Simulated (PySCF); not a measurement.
# C₆H₁₈SeSi₂: geometry, NMR shifts and core binding energies

What NMR shifts and core binding energies should C₆H₁₈SeSi₂ (`C[Si](C)(C)[Se][Si](C)(C)C`) show?

Computed with PySCF 2.14.0, with density-fitted response routines of our own, on a single molecule in the gas phase. Atoms count from 0, in the outputs and in this text.

**What was measured.**

From U. Herzog, Habilitationsschrift, TU Bergakademie Freiberg, 2002/2003, for a solution: 29Si shift of Si1, Si5 against TMS 11.76 ppm; 77Se shift of Se4 against Me2Se -337 ppm.

The runs below are set against these values where they give the same quantity.

## (1) The starting structure

27 atoms, charge 0, multiplicity 1; geometry from: GFN2-xTB.

Bonds of the start (Å): C0–Si1 1.91, Si1–C2 1.91, Si1–C3 1.90, Si1–Se4 2.33, Se4–Si5 2.33, Si5–C6 1.90, Si5–C7 1.91, Si5–C8 1.91, C0–H9 1.09, C0–H10 1.09, C0–H11 1.09, C2–H12 1.09, C2–H13 1.09, C2–H14 1.09, C3–H15 1.09, C3–H16 1.09, C3–H17 1.09, C6–H18 1.09, C6–H19 1.09, C6–H20 1.09, C7–H21 1.09, C7–H22 1.09, C7–H23 1.09, C8–H24 1.09, C8–H25 1.09, C8–H26 1.09.

## (2) Optimising the geometry at PBE0-D3(BJ)/def2-SVP

Job settings and geometry (Å):

```
{"job": {"xc": "PBE0", "basis": "def2-SVP", "d3": "d3bj", "grid": 1, "kind": "geom"}, "charge": 0, "multiplicity": 1}
C      1.698424     0.621858    -1.448584
Si     1.842560     0.110440     0.383881
C      2.174304    -1.761597     0.541813
C      3.205060     1.119113     1.249459
Se    -0.107914     0.643672     1.541891
Si    -1.881075     0.099760     0.128112
C     -3.403000     0.109559     1.272015
C     -2.047072     1.436571    -1.223638
C     -1.615590    -1.626946    -0.640280
H      1.379308     1.655363    -1.538692
H      2.657465     0.525028    -1.946781
H      0.984242     0.003871    -1.983229
H      1.380533    -2.347096     0.088879
H      2.240275    -2.049695     1.586571
H      3.107628    -2.033602     0.059174
H      4.185427     0.881957     0.848827
H      3.037987     2.184323     1.123756
H      3.216514     0.913853     2.315366
H     -4.317429    -0.079006     0.718223
H     -3.500166     1.070333     1.768624
H     -3.311430    -0.648865     2.043467
H     -1.290919     1.328327    -1.994400
H     -3.019754     1.385624    -1.702405
H     -1.939556     2.426616    -0.791221
H     -0.779393    -1.633605    -1.332372
H     -1.417399    -2.366514     0.129244
H     -2.498924    -1.942920    -1.185539
```

Standard output:

```text
step   0  E = -3218.70218619  max force = 0.018200
step   1  E = -3218.70768300  max force = 0.003830
step   2  E = -3218.70792106  max force = 0.001643
step   3  E = -3218.70800806  max force = 0.000482
step   4  E = -3218.70805997  max force = 0.000707
step   5  E = -3218.70812705  max force = 0.000877
step   6  E = -3218.70819134  max force = 0.000827
step   7  E = -3218.70823727  max force = 0.000529
step   8  E = -3218.70826571  max force = 0.000464
step   9  E = -3218.70827927  max force = 0.000320
optimisation converged
```

Run time: 8.5 min. Hardware: 1 thread, shared host.

The steps of the relaxation:

| step | energy from step 0 (eV) | largest force component (eV/Å) |
| --- | --- | --- |
| 0 | 0.0000 | 0.9359 |
| 1 | -0.1496 | 0.1969 |
| 2 | -0.1561 | 0.0845 |
| 3 | -0.1584 | 0.0248 |
| 4 | -0.1598 | 0.0364 |
| 5 | -0.1617 | 0.0451 |
| 6 | -0.1634 | 0.0425 |
| 7 | -0.1647 | 0.0272 |
| 8 | -0.1654 | 0.0239 |
| 9 | -0.1658 | 0.0165 |

Close pairs (by a distance rule), those that changed most:

| bond | before (Å) | after (Å) | change (Å) |
| --- | --- | --- | --- |
| Se4–Si5 | 2.332 | 2.299 | -0.033 |
| Si1–Se4 | 2.330 | 2.301 | -0.029 |
| Si5–C7 | 1.908 | 1.879 | -0.029 |
| Si1–C2 | 1.908 | 1.879 | -0.029 |
| Si5–C8 | 1.909 | 1.881 | -0.028 |
| C0–Si1 | 1.908 | 1.880 | -0.027 |
| Si5–C6 | 1.904 | 1.878 | -0.026 |
| Si1–C3 | 1.903 | 1.878 | -0.025 |

The end geometry stands in the next job.

| at the end point | value |
| --- | --- |
| point group (found at 0.08 Å tolerance) | C2 |
| rotational constants (GHz, main isotopes) | 1.202, 0.570, 0.513 |
| dipole moment (D) | 1.91 |

## (3) Shielding tensors: PBE0/pcSseg-1

Job settings and geometry (Å):

```
{"job": {"kind": "nmr", "xc": "PBE0", "basis": "pcSseg-1"}, "charge": 0, "multiplicity": 1}
C      1.694041     0.663043    -1.377882
Si     1.762519     0.126885     0.423207
C      2.068253    -1.723748     0.537696
C      3.144660     1.046030     1.301691
Se    -0.141045     0.703389     1.580496
Si    -1.814084     0.115399     0.117188
C     -3.364772     0.094917     1.176964
C     -1.993789     1.405559    -1.237485
C     -1.532394    -1.584985    -0.634969
H      1.483551     1.740081    -1.459554
H      2.667312     0.464885    -1.856498
H      0.925611     0.118078    -1.946271
H      1.262938    -2.302676     0.062825
H      2.132282    -2.035765     1.591243
H      3.017800    -1.985238     0.041560
H      4.115287     0.805987     0.837118
H      2.994984     2.134909     1.245076
H      3.196544     0.763176     2.364308
H     -4.244675    -0.158529     0.563169
H     -3.541205     1.080108     1.635606
H     -3.281278    -0.647468     1.985140
H     -1.094261     1.467620    -1.866753
H     -2.850872     1.160777    -1.886676
H     -2.166916     2.399346    -0.797189
H     -0.644619    -1.610808    -1.284384
H     -1.405074    -2.344386     0.151320
H     -2.404109    -1.866150    -1.248586
```

With the program's defaults for keys left out, this is: GIAO PBE0/pcSseg-1 NMR shielding, non-relativistic, gas phase.

Standard output:

```text
coarse grid: 95736 points
cycle   1  E = -3218.8929367183  dE = -7.034e-01  |g| = 9.250e-01  |ddm| = 4.681e+00
cycle   2  E = -3218.8842737689  dE =  8.663e-03  |g| = 7.772e-01  |ddm| = 1.120e+00
cycle   3  E = -3219.0152510597  dE = -1.310e-01  |g| = 1.243e-01  |ddm| = 6.632e-01
cycle   4  E = -3219.0191530319  dE = -3.902e-03  |g| = 3.065e-02  |ddm| = 1.856e-01
cycle   5  E = -3219.0194618281  dE = -3.088e-04  |g| = 1.207e-02  |ddm| = 6.681e-02
cycle   6  E = -3219.0194828166  dE = -2.099e-05  |g| = 1.099e-03  |ddm| = 1.310e-02
cycle   7  E = -3219.0194830083  dE = -1.918e-07  |g| = 5.989e-04  |ddm| = 1.741e-03
final grid: 200872 points
cycle   8  E = -3219.0195488325  dE = -3.106e-07  |g| = 7.886e-04  |ddm| = 4.904e-03
cycle   9  E = -3219.0195487244  dE =  1.082e-07  |g| = 1.007e-03  |ddm| = 1.784e-03
cycle  10  E = -3219.0195490002  dE = -2.758e-07  |g| = 6.025e-05  |ddm| = 1.034e-03
cycle  11  E = -3219.0195490009  dE = -6.676e-10  |g| = 1.552e-05  |ddm| = 9.119e-05
converged SCF energy = -3219.0195490009

GIAO shielding tensors (ppm)
atom      isotropic    diamagn.    paramagn.     s11        s22        s33       span
  0 C      178.899     258.651     -79.752    171.860    179.676    185.161     13.300
  1 Si     328.476     882.761    -554.284    303.460    332.920    349.049     45.589
  2 C      177.847     257.035     -79.188    169.267    175.325    188.948     19.681
  3 C      180.075     255.024     -74.950    172.026    177.556    190.642     18.615
  4 Se    2197.181    3010.000    -812.819   2105.006   2127.089   2359.448    254.441
  5 Si     328.586     882.772    -554.186    303.251    333.761    348.747     45.496
  6 C      180.088     255.053     -74.965    172.053    177.490    190.722     18.668
  7 C      177.923     257.085     -79.162    169.382    175.486    188.901     19.520
  8 C      178.975     258.597     -79.622    171.899    179.525    185.502     13.602
  9 H       30.900      33.731      -2.830     27.045     29.289     36.367      9.322
 10 H       31.022      31.177      -0.155     26.314     27.900     38.852     12.539
 11 H       30.791      36.277      -5.486     26.207     30.735     35.431      9.224
 12 H       30.775      35.078      -4.303     25.215     31.037     36.073     10.857
 13 H       30.903      31.780      -0.877     27.049     28.513     37.146     10.097
 14 H       31.120      30.485       0.635     26.534     27.802     39.025     12.491
 15 H       31.157      28.902       2.255     26.416     28.069     38.987     12.572
 16 H       30.868      31.092      -0.224     26.221     29.274     37.109     10.888
 17 H       30.880      30.415       0.466     26.260     29.132     37.248     10.988
 18 H       31.152      28.872       2.279     26.402     28.035     39.019     12.617
 19 H       30.878      30.436       0.443     26.273     29.144     37.218     10.945
 20 H       30.868      31.094      -0.226     26.189     29.323     37.092     10.903
 21 H       30.768      35.148      -4.380     25.186     31.024     36.095     10.909
 22 H       31.117      30.474       0.643     26.519     27.797     39.035     12.516
 23 H       30.909      31.852      -0.943     27.049     28.548     37.131     10.081
 24 H       30.789      36.289      -5.500     26.156     30.761     35.451      9.296
 25 H       30.900      33.620      -2.720     27.092     29.187     36.422      9.331
 26 H       31.023      31.145      -0.122     26.323     27.864     38.881     12.558
```

Run time: 97 s. Hardware: 1 thread, shared host.

Shifts follow as δ = σ(reference) − σ, with reference shieldings (ppm) from runs at the same level and on the same kind of geometry: 1H TMS 31.27, 13C TMS 184.4, 29Si TMS 352.0, 77Se Me2Se 1770. The references are single molecules in the gas phase. Atoms listed in one row are averaged.

| atoms | environment | σ (ppm) | δ (ppm) | measured |
| --- | --- | --- | --- | --- |
| C0, C2, C3, C6, C7, C8 | methyl carbon bonded to Si | 179.0 | 5.4 | – |
| H9, H10, H11, H12, H13 and 13 more | hydrogen on a methyl carbon bonded to Si | 30.93 | 0.33 | – |
| Si1, Si5 | silicon bonded to 3 C, Se | 328.5 | 23.5 | 11.8 [a] |
| Se4 | selenium bonded to 2 Si | 2197 | -427 | -337 [b] |

Sources of the measured values: [a] solution; U. Herzog, Habilitationsschrift, TU Bergakademie Freiberg, 2002/2003, against TMS; [b] solution; U. Herzog, Habilitationsschrift, TU Bergakademie Freiberg, 2002/2003, against Me2Se.

The run also stored atomic charges by several schemes (e):

| atoms | Mulliken | IAO | Hirshfeld | ESP fit |
| --- | --- | --- | --- | --- |
| C0, C2, C3, C6, C7, C8 | -0.62 | -0.71 | -0.22 | -0.72 |
| Si1, Si5 | 0.88 | 0.98 | 0.36 | 0.91 |
| Se4 | -0.67 | -0.40 | -0.17 | -0.51 |

Mayer bond orders: C0–Si1 0.96, Si1–C2 0.98, Si1–C3 0.98, Si1–Se4 0.91, Se4–Si5 0.91, Si5–C6 0.98, Si5–C7 0.98, Si5–C8 0.96.

## (4) NMR shieldings: B3LYP/pcSseg-1

The job, as its differences from that of step 3:

```diff
@@ -1,2 +1,2 @@
-{"job": {"kind": "nmr", "xc": "PBE0", "basis": "pcSseg-1"}, "charge": 0, "multiplicity": 1}
+{"job": {"kind": "nmr", "xc": "B3LYP", "basis": "pcSseg-1", "pop": false}, "charge": 0, "multiplicity": 1}
 C      1.694041     0.663043    -1.377882
```

Level: GIAO B3LYP/pcSseg-1 NMR shielding, non-relativistic, gas phase.

Standard output:

```text
coarse grid: 95736 points
cycle   1  E = -3219.7691147035  dE = -7.061e-01  |g| = 1.032e+00  |ddm| = 4.700e+00
cycle   2  E = -3219.7162485846  dE =  5.287e-02  |g| = 9.729e-01  |ddm| = 1.387e+00
cycle   3  E = -3219.9325155991  dE = -2.163e-01  |g| = 1.479e-01  |ddm| = 8.593e-01
cycle   4  E = -3219.9379533878  dE = -5.438e-03  |g| = 3.931e-02  |ddm| = 2.243e-01
cycle   5  E = -3219.9384577398  dE = -5.044e-04  |g| = 1.640e-02  |ddm| = 8.596e-02
cycle   6  E = -3219.9384960056  dE = -3.827e-05  |g| = 1.369e-03  |ddm| = 1.766e-02
cycle   7  E = -3219.9384962893  dE = -2.837e-07  |g| = 8.009e-04  |ddm| = 2.091e-03
final grid: 200872 points
cycle   8  E = -3219.9385419394  dE = -2.550e-07  |g| = 1.124e-03  |ddm| = 5.192e-03
cycle   9  E = -3219.9385416191  dE =  3.202e-07  |g| = 1.561e-03  |ddm| = 2.539e-03
cycle  10  E = -3219.9385422750  dE = -6.559e-07  |g| = 8.139e-05  |ddm| = 1.531e-03
cycle  11  E = -3219.9385422761  dE = -1.153e-09  |g| = 1.606e-05  |ddm| = 1.136e-04
cycle  12  E = -3219.9385422762  dE = -3.456e-11  |g| = 5.431e-06  |ddm| = 2.859e-05
converged SCF energy = -3219.9385422762

GIAO shielding tensors (ppm)
atom      isotropic    diamagn.    paramagn.     s11        s22        s33       span
  0 C      173.458     257.548     -84.090    166.158    174.155    180.061     13.903
  1 Si     311.506     883.034    -571.528    285.207    315.198    334.112     48.905
  2 C      172.524     255.874     -83.350    163.630    169.763    184.180     20.550
  3 C      174.814     253.545     -78.730    166.499    172.011    185.933     19.433
  4 Se    2147.475    3010.497    -863.022   2045.158   2072.253   2325.014    279.856
  5 Si     311.606     883.041    -571.435    284.981    316.049    333.788     48.807
  6 C      174.831     253.571     -78.740    166.529    171.949    186.015     19.486
  7 C      172.599     255.931     -83.331    163.737    169.926    184.136     20.399
  8 C      173.548     257.495     -83.947    166.208    174.022    180.414     14.205
  9 H       31.022      33.981      -2.958     27.330     29.568     36.170      8.840
 10 H       31.138      31.206      -0.068     26.652     28.161     38.602     11.950
 11 H       30.900      36.740      -5.840     26.532     30.940     35.227      8.695
 12 H       30.906      35.505      -4.599     25.590     31.243     35.884     10.294
 13 H       31.036      31.913      -0.877     27.393     28.765     36.951      9.557
 14 H       31.231      30.511       0.720     26.849     28.045     38.798     11.949
 15 H       31.284      28.884       2.400     26.761     28.313     38.777     12.016
 16 H       31.010      31.218      -0.208     26.582     29.520     36.928     10.345
 17 H       31.019      30.473       0.546     26.612     29.381     37.064     10.451
 18 H       31.279      28.853       2.426     26.749     28.280     38.808     12.060
 19 H       31.017      30.493       0.524     26.624     29.392     37.035     10.411
 20 H       31.009      31.216      -0.207     26.548     29.569     36.911     10.363
 21 H       30.898      35.575      -4.676     25.559     31.229     35.907     10.348
 22 H       31.228      30.497       0.732     26.836     28.041     38.807     11.971
 23 H       31.043      31.991      -0.949     27.392     28.800     36.935      9.543
 24 H       30.898      36.756      -5.858     26.482     30.965     35.247      8.765
 25 H       31.023      33.864      -2.842     27.378     29.465     36.225      8.848
 26 H       31.139      31.174      -0.035     26.661     28.124     38.632     11.971
```

Wall time 96 s (1 thread, shared host).

Key values: δ C0 5.6, Si1 26.3, Se4 -467, H9 0.32 ppm (means over like atoms).

## (5) Core holes by ΔSCF: SCAN, X2C

The job, as its differences from that of step 4:

```diff
@@ -1,2 +1,2 @@
-{"job": {"kind": "nmr", "xc": "B3LYP", "basis": "pcSseg-1", "pop": false}, "charge": 0, "multiplicity": 1}
+{"job": {"kind": "xps"}, "charge": 0, "multiplicity": 1}
 C      1.694041     0.663043    -1.377882
```

Level: delta-SCF UKS SCAN, pcX-2 on the ionised atom, pcseg-1 elsewhere, spin-free X2C.

Standard output:

```text
ground state, core basis on atom 0 (C), 268 functions
  cycle   1  E = -3242.81679737  |g| = 9.03e-01
  cycle   2  E = -3242.70056091  |g| = 1.09e+00
  cycle   3  E = -3243.03722126  |g| = 5.56e-02
  cycle   4  E = -3243.03769960  |g| = 4.17e-02
  cycle   5  E = -3243.03824020  |g| = 6.91e-03
  cycle   6  E = -3243.03825297  |g| = 4.66e-03
  cycle   7  E = -3243.03825991  |g| = 9.41e-04
  cycle   8  E = -3243.03826147  |g| = 2.08e-04
  E(ground) = -3243.12490307 Eh
hole in C 1s of atom 0
  cycle   1  E = -3231.80904274  |g| = 1.51e+00
  cycle   2  E = -3230.68686766  |g| = 1.98e+00
  cycle   3  E = -3232.27093070  |g| = 4.34e-01
  cycle   4  E = -3232.32557705  |g| = 2.93e-01
  cycle   5  E = -3232.38301508  |g| = 7.72e-02
  cycle   6  E = -3232.38587971  |g| = 2.56e-02
  cycle   7  E = -3232.38625357  |g| = 6.84e-03
  cycle   8  E = -3232.38628466  |g| = 2.89e-03
  cycle   9  E = -3232.38628837  |g| = 1.37e-03
  cycle  10  E = -3232.38628976  |g| = 5.20e-04
  cycle  11  E = -3232.38629169  |g| = 2.85e-04
  E(ion) = -3232.47183979 Eh   <S^2> = 0.7672   hole on atom = 1.000   binding energy = 289.885 eV
ground state, core basis on atom 1 (Si), 279 functions
  cycle   1  E = -3243.13705105  |g| = 2.88e-01
  cycle   2  E = -3243.13696718  |g| = 4.45e-02
  cycle   3  E = -3243.13662730  |g| = 4.91e-02
  cycle   4  E = -3243.13725924  |g| = 1.00e-02
  cycle   5  E = -3243.13729349  |g| = 1.30e-03
  cycle   6  E = -3243.13729157  |g| = 1.87e-04
  E(ground) = -3243.18224563 Eh
hole in Si 1s of atom 1
  cycle   1  E = -3174.21109426  |g| = 4.35e+00
  cycle   2  E = -3173.58715258  |g| = 2.47e+00
  cycle   3  E = -3174.19098821  |g| = 1.22e+00
  cycle   4  E = -3175.16975873  |g| = 4.29e-01
  cycle   5  E = -3175.27925930  |g| = 1.44e-01
  cycle   6  E = -3175.28985754  |g| = 5.96e-02
  cycle   7  E = -3175.29203756  |g| = 1.50e-02
  cycle   8  E = -3175.29216816  |g| = 4.60e-03
  cycle   9  E = -3175.29218037  |g| = 1.98e-03
  cycle  10  E = -3175.29218233  |g| = 6.84e-04
  cycle  11  E = -3175.29218328  |g| = 3.59e-04
  E(ion) = -3175.34547270 Eh   <S^2> = 0.7529   hole on atom = 1.000   binding energy = 1845.933 eV
hole in Si 2p of atom 1
  cycle   1  E = -3238.87116794  |g| = 1.25e+00
  cycle   2  E = -3238.21730967  |g| = 1.50e+00
  cycle   3  E = -3239.06710408  |g| = 4.66e-01
  cycle   4  E = -3239.20391367  |g| = 1.48e-01
  cycle   5  E = -3239.21634255  |g| = 6.29e-02
  cycle   6  E = -3239.21886076  |g| = 1.20e-02
  cycle   7  E = -3239.21893929  |g| = 5.04e-03
  cycle   8  E = -3239.21895522  |g| = 1.60e-03
  cycle   9  E = -3239.21895779  |g| = 8.32e-04
  cycle  10  E = -3239.21895698  |g| = 3.55e-04
  E(ion) = -3239.27586643 Eh   <S^2> = 0.7534   hole on atom = 1.003   binding energy = 106.298 eV
  2p3/2 = 106.046 eV   2p1/2 = 106.671 eV
```

Run time: 1.8 min. Hardware: 1 thread, shared host.

The holes in one table. −ε is the ground-state orbital energy:

| hole | stands for | environment | ΔSCF (eV; 2p as the shell's mean) | −ε (eV) | ⟨S²⟩ |
| --- | --- | --- | --- | --- | --- |
| C1s on C0 | C0, C2, C3, C6, C7, C8 | methyl carbon bonded to Si | 289.88 | 273.2 | 0.767 |
| Si1s on Si1 | Si1, Si5 | silicon bonded to 3 C, Se | 1845.93 | 1793.4 | 0.753 |
| Si2p on Si1 | Si1, Si5 | silicon bonded to 3 C, Se | 106.25 | 96.1 | 0.753 |

Each hole run stands for the others of its class of like atoms.

With the spin-orbit splitting: Si1 2p3/2 106.05, 2p1/2 106.67 eV. The table gives each 2p level as the mean over the whole 2p shell (two parts 2p3/2, one part 2p1/2), which differs a little from the single hole in the log.

## (6) Run by run: NMR shifts

Shifts (ppm), means over like atoms, with basis size and wall time (the measured row can stand on another reference than the computed rows):

| run | C0 | H9 | Si1 | Se4 | functions | time |
| --- | --- | --- | --- | --- | --- | --- |
| PBE0/pcSseg-1 | 5.4 | 0.33 | 23.5 | -427 | 281 | 97 s |
| B3LYP/pcSseg-1 | 5.6 | 0.32 | 26.3 | -467 | 281 | 96 s |
| measured | – | – | 11.8 | -337 | – | – |

Measured: solution; U. Herzog, Habilitationsschrift, TU Bergakademie Freiberg, 2002/2003.

## (7) What came out

| quantity | value |
| --- | --- |
| point group | C2 |
| rotational constants (main isotopes) | 1.20, 0.57, 0.51 GHz |
| 13C shifts against TMS (PBE0/pcSseg-1, means over atoms taken as alike) | 5.4 ppm |
| 1H shifts against TMS (PBE0/pcSseg-1, means over atoms taken as alike) | 0.33 ppm |
| 29Si shifts against TMS (PBE0/pcSseg-1, means over atoms taken as alike) | 23.5 ppm |
| 77Se shifts against Me2Se (PBE0/pcSseg-1) | -427 ppm |
| measured, and computed on the same scale | Si1 δ 11.8, 23.5; Se4 δ -337, -427 ppm |
| C1s binding energies, SCAN/pcX-2 | C0 289.88 eV |
| Si1s binding energies, SCAN/pcX-2 | Si1 1845.93 eV |
| Si2p binding energies, SCAN/pcX-2 | Si1 106.25 eV |
| range of the shift of Se4 | -467 to -427 ppm |

Relaxing lowered the energy by 0.166 eV in 9 steps; the close pair that moved most is Se4–Si5, from 2.332 to 2.299 Å. No frequency check was run at this level, so the end point may be a saddle. At PBE0/pcSseg-1: The largest span, 254 ppm, is at Se4, where the paramagnetic term is -813 ppm. The one measured 29Si shift is missed by +11.7 ppm (computed less measured, unscaled). The one measured 77Se shift is missed by -90 ppm (computed less measured, unscaled). Vibration, temperature and solvent are missing from the calculation, and it holds one conformer, so part of the miss against the measured shifts is not the functional's. In ppm, Se4 moves most: its shift spreads over 40 ppm, from -467 (B3LYP/pcSseg-1) to -427 (PBE0/pcSseg-1). Spin-orbit coupling is left out, which matters for shieldings and couplings at and beside the heavy atoms.
